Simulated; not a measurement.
# CH₃Ge (doublet): trial inputs and their diagnosis at a displaced geometry (v2)

4 inputs are run for CH₃Ge (doublet) as typed; the log has to tell whether the result can be used and what must change.

Program: an electronic-structure code, Gaussian basis. Level of theory: the settings change from run to run. These are calculated values, not measurements.

18 further runs of the same task are left out: 5 that didn't finish, 13 set aside as unsound or not needed.

**1. What is computed**

The geometry is a PBE0/def2-TZVP stationary point (not a proven minimum) with its atoms shifted at random (size 0.100 Å). No spin-orbit coupling is included. The filled d shell of Ge may be among the frozen orbitals whatever the setting's name suggests; the logs give the count.

5 atoms, charge 0, spin multiplicity 2.

Atoms are counted from 1 here; the program's logs count them from 0.

Bond lengths: Ge1–C2 1.746 Å, Ge1–H3 1.512 Å, Ge1–H4 1.600 Å, C2–H5 1.127 Å. Angles: C2–Ge1–H3 122.8°, C2–Ge1–H4 119.8°, H3–Ge1–H4 116.6°, Ge1–C2–H5 157.7°.

**2. Input 1**

in.yaml reads:

```yaml
crystal:
  periodic: [false, false, false]
  atoms:
    - {symbol: Ge, position_ang: [0.024904, 0.010400, 0.251303]}
    - {symbol: C, position_ang: [-0.139970, -0.083122, -1.484590]}
    - {symbol: H, position_ang: [-0.063350, 1.313404, 1.013477]}
    - {symbol: H, position_ang: [0.019759, -1.331178, 1.123024]}
    - {symbol: H, position_ang: [-0.083300, 0.258755, -2.556856]}
basis:
  gaussian: {orbitals: cc-pVDZ, point_charges: [{charge: 0.50, position_ang: [4.917, 0.889, 0.008]}]}
magnetization: {spin_polarized: false, initial_magnetization: 1}
correlation: {method: sc_nevpt2, electrons: outside_noble_gas, active_space: {window: {electrons: 1, orbitals: 3}, states: [{multiplicity: 2, weights: [0.5, 0.5, 1, 1]}], root: 1}}
```

Command:

```sh
$ dft run in.yaml --threads 1 --pin off --events-out ev --progress --plain --max-ram 2393MiB
```

Standard output:

```text
Functional definition: HF
  name "HF"
  cite "Fock, Z. Phys. 61, 126 (1930) doi:10.1007/BF01340294"
  parent pbe
  exchange = exact_x
  correlation = 0
1083 factors; integrals over basis functions are off by at most 2.5e-7 eV
mean field evaluation 1: about -57544.9566 eV, gradient 1.9e1 eV
mean field evaluation 2: about -57544.9594 eV, gradient 1.9e1 eV
mean field evaluation 4: about -57546.6432 eV, gradient 2.8e0 eV
mean field evaluation 8: about -57546.6967 eV, gradient 2.5e-3 eV
mean field evaluation 16: about -57546.5593 eV, gradient 1.7e0 eV
mean field -57546.69674892 eV, -2114.8020989709 hartree, gradient 7.7e-6 eV, S^2 0.750000; 3 other end points of the search recorded, 0 dependent functions left out
reference -57546.69674892 eV, -2114.8020989709 hartree; 21, 20 occupied and 35, 36 virtual orbitals, 1083 factors
Error: 4 states are sought, and the space of determinants holds 3 states of this symmetry and spin
```

Run time: 1.4 s. Hardware: 1 thread of Arm Neoverse V2, shared host.

What is wrong: The run stopped with an error. It says: «4 states are sought, and the space of determinants holds 3 states of this symmetry and spin». Cure: ask for fewer states or enlarge the space.

**3. Input 2**

in.yaml reads:

```yaml
crystal:
  periodic: [false, false, false]
  atoms:
    - {symbol: Ge, position_ang: [0.024904, 0.010400, 0.251303]}
    - {symbol: C, position_ang: [-0.139970, -0.083122, -1.484590]}
    - {symbol: H, position_ang: [-0.063350, 1.313404, 1.013477]}
    - {symbol: H, position_ang: [0.019759, -1.331178, 1.123024]}
    - {symbol: H, position_ang: [-0.083300, 0.258755, -2.556856]}
basis:
  gaussian: {orbitals: cc-pVDZ}
magnetization: {spin_polarized: false, initial_magnetization: 1}
correlation: {active_space: {window: {electrons: 3, orbitals: 3}, states: [{multiplicity: 2, irrep: T2g, weights: [1]}]}}
accuracy: high
```

Launched as before.

Standard output:

```text
Functional definition: HF
  name "HF"
  cite "Fock, Z. Phys. 61, 126 (1930) doi:10.1007/BF01340294"
  parent pbe
  exchange = exact_x
  correlation = 0
1198 factors; integrals over basis functions are off by at most 4.4e-9 eV
mean field evaluation 1: about -57544.8786 eV, gradient 1.9e1 eV
mean field evaluation 2: about -57544.8871 eV, gradient 1.9e1 eV
mean field evaluation 4: about -57546.6329 eV, gradient 2.8e0 eV
mean field evaluation 8: about -57546.6861 eV, gradient 2.6e-3 eV
mean field evaluation 16: about -57546.6823 eV, gradient 4.9e-1 eV
mean field -57546.68611105 eV, -2114.8017080361 hartree, gradient 5.3e-8 eV, S^2 0.750000; 3 other end points of the search recorded, 0 dependent functions left out
reference -57546.68611105 eV, -2114.8017080361 hartree; 21, 20 occupied and 35, 36 virtual orbitals, 1198 factors
Error: the irrep T2g is not accepted for these orbitals, which take A, or 1 to 1
```

Run time: 1.5 s. Hardware: 1 thread of Arm Neoverse V2, shared host.

What is wrong: The run stopped with an error. The symmetry label isn't in the molecule's group. Fix: name an irrep that the log lists.

**4. Input 3**

in.yaml reads:

```yaml
crystal:
  periodic: [false, false, false]
  atoms:
    - {symbol: Ge, position_ang: [0.024904, 0.010400, 0.251303]}
    - {symbol: C, position_ang: [-0.139970, -0.083122, -1.484590]}
    - {symbol: H, position_ang: [-0.063350, 1.313404, 1.013477]}
    - {symbol: H, position_ang: [0.019759, -1.331178, 1.123024]}
    - {symbol: H, position_ang: [-0.083300, 0.258755, -2.556856]}
basis:
  gaussian: {orbitals: 6-31G}
magnetization: {spin_polarized: false, initial_magnetization: 7}
correlation: {method: ccsd, electrons: outside_noble_gas}
accuracy: high
```

The command is unchanged.

Standard output:

```text
Functional definition: HF
  name "HF"
  cite "Fock, Z. Phys. 61, 126 (1930) doi:10.1007/BF01340294"
  parent pbe
  exchange = exact_x
  correlation = 0
854 factors; integrals over basis functions are off by at most 4.6e-9 eV
mean field evaluation 1: about -57517.8848 eV, gradient 1.4e1 eV
mean field evaluation 2: about -57518.0517 eV, gradient 1.3e1 eV
mean field evaluation 4: about -57520.1812 eV, gradient 2.6e0 eV
mean field evaluation 8: about -57520.4758 eV, gradient 8.5e-1 eV
mean field evaluation 16: about -57520.5074 eV, gradient 1.2e-8 eV
mean field evaluation 32: about -57520.5046 eV, gradient 2.6e-1 eV
mean field evaluation 64: about -57518.0490 eV, gradient 4.6e0 eV
mean field evaluation 96: about -57519.0999 eV, gradient 1.0e0 eV
mean field evaluation 128: about -57518.0983 eV, gradient 3.5e0 eV
mean field evaluation 160: about -57516.3132 eV, gradient 2.9e-2 eV
mean field -57520.50742854 eV, -2113.8396591987 hartree, gradient 3.0e-8 eV, S^2 15.750000; 3 other end points of the search recorded, 0 dependent functions left out
mean field evaluation 192: about -57520.6865 eV, gradient 5.1e-1 eV
determinant -57520.50742854 eV, -2113.8396591987 hartree, with singles and doubles -57523.24292586 eV, -2113.9401868709 hartree
determinant -57519.22694046 eV, -2113.7926021296 hartree, with singles and doubles -57521.98409499 eV, -2113.8939256897 hartree
15 core orbitals not correlated: weight in the atoms' cores, before any rotation towards them, 0.995 or more for the frozen orbitals, at most 0.004 for the correlated occupied ones
reference -57520.50742854 eV, -2113.8396591987 hartree; 9, 2 occupied and 20, 27 virtual orbitals, 854 factors
second order -2.02147246 eV of doubles, -0.11590703 eV of singles
cycle   1  -2.74726038 eV  change   -1.5e-1 eV  update   1.7e-2
cycle   2  -2.75827618 eV  change   -1.1e-2 eV  update   5.9e-3
cycle   3  -2.76283528 eV  change   -4.6e-3 eV  update   3.0e-3
cycle   4  -2.76545319 eV  change   -2.6e-3 eV  update   1.7e-3
cycle   5  -2.76634107 eV  change   -8.9e-4 eV  update   7.1e-4
cycle   6  -2.76656403 eV  change   -2.2e-4 eV  update   2.5e-4
cycle   7  -2.76667130 eV  change   -1.1e-4 eV  update   1.1e-4
cycle   8  -2.76670782 eV  change   -3.7e-5 eV  update   4.5e-5
cycle   9  -2.76672114 eV  change   -1.3e-5 eV  update   2.2e-5
cycle  10  -2.76672258 eV  change   -1.4e-6 eV  update   1.1e-5
cycle  11  -2.76672098 eV  change    1.6e-6 eV  update   5.9e-6
cycle  12  -2.76672162 eV  change   -6.4e-7 eV  update   3.2e-6
cycle  13  -2.76672211 eV  change   -4.9e-7 eV  update   1.6e-6
cycle  14  -2.76672242 eV  change   -3.1e-7 eV  update   8.7e-7
cycle  15  -2.76672261 eV  change   -1.9e-7 eV  update   5.3e-7
cycle  16  -2.76672269 eV  change   -8.3e-8 eV  update   3.1e-7
cycle  17  -2.76672268 eV  change    1.0e-8 eV  update   1.6e-7
cycle  18  -2.76672266 eV  change    2.7e-8 eV  update   8.1e-8
cycle  19  -2.76672264 eV  change    2.0e-8 eV  update   4.7e-8
cycle  20  -2.76672262 eV  change    2.1e-8 eV  update   3.3e-8
cycle  21  -2.76672245 eV  change    1.7e-7 eV  update   7.4e-8
cycle  22  -2.76672239 eV  change    6.0e-8 eV  update   3.4e-8
cycle  23  -2.76672236 eV  change    3.0e-8 eV  update   1.6e-8
cycle  24  -2.76672234 eV  change    1.4e-8 eV  update   8.4e-9
cycle  25  -2.76672234 eV  change    6.3e-9 eV  update   3.9e-9
cycle  26  -2.76672234 eV  change    1.8e-9 eV  update   1.7e-9
cycle  27  -2.76672234 eV  change   4.0e-10 eV  update  6.8e-10
Total energy: -57523.27415088 eV, -2113.9413343691 hartree
```

Wall time 3.5 s (1 thread of Arm Neoverse V2, shared host).

What is wrong: The run converged, which proves nothing about the input. Far too many unpaired electrons are asked for. Its energy belongs to the state of multiplicity 8, not to the doublet that was meant. Cure: set initial_magnetization to that of the wanted state.

**5. Input 4**

in.yaml reads:

```yaml
crystal:
  periodic: [false, false, false]
  atoms:
    - {symbol: Ge, position_ang: [0.024904, 0.010400, 0.251303]}
    - {symbol: C, position_ang: [-0.139970, -0.083122, -1.484590]}
    - {symbol: H, position_ang: [-0.063350, 1.313404, 1.013477]}
    - {symbol: H, position_ang: [0.019759, -1.331178, 1.123024]}
    - {symbol: H, position_ang: [-0.083300, 0.258755, -2.556856]}
basis:
  gaussian: {orbitals: STO-3G}
magnetization: {spin_polarized: false, initial_magnetization: 1}
correlation: {method: fic_mrcisd_q, electrons: valence, active_space: {window: {electrons: 3, orbitals: 3}, states: [{multiplicity: 2, weights: [1, 1]}], root: 5}}
```

Same command.

Standard output:

```text
Error: the active space averages no state 5, counted from zero
```

Run time: 0.03 s. Hardware: 1 thread of Arm Neoverse V2, shared host.

**Diagnosis.** The run was refused. The root asked for lies beyond the states averaged. Cure: average more states or name a lower root.

**6. Summary**

```
input                 level                ended                                                                                        cause    time
    1   NEVPT2(1,3)/cc-pVDZ  stopped by an error  4 states are sought, and the space of determinants holds 3 states of this symmetry and spin   1.4 s
    2   CASSCF(3,3)/cc-pVDZ  stopped by an error                                             the symmetry label isn't in the molecule's group   1.5 s
    3    CCSD on ROHF/6-31G            converged                                                far too many unpaired electrons are asked for   3.5 s
    4  MRCISD+Q(3,3)/STO-3G              refused                                           the root asked for lies beyond the states averaged  0.03 s
```

2 stopped by an error, 1 converged, 1 refused. The input that converges on a wrong geometry or spin is the dangerous one: no error points at it, so geometry and ⟨S²⟩ have to be checked.
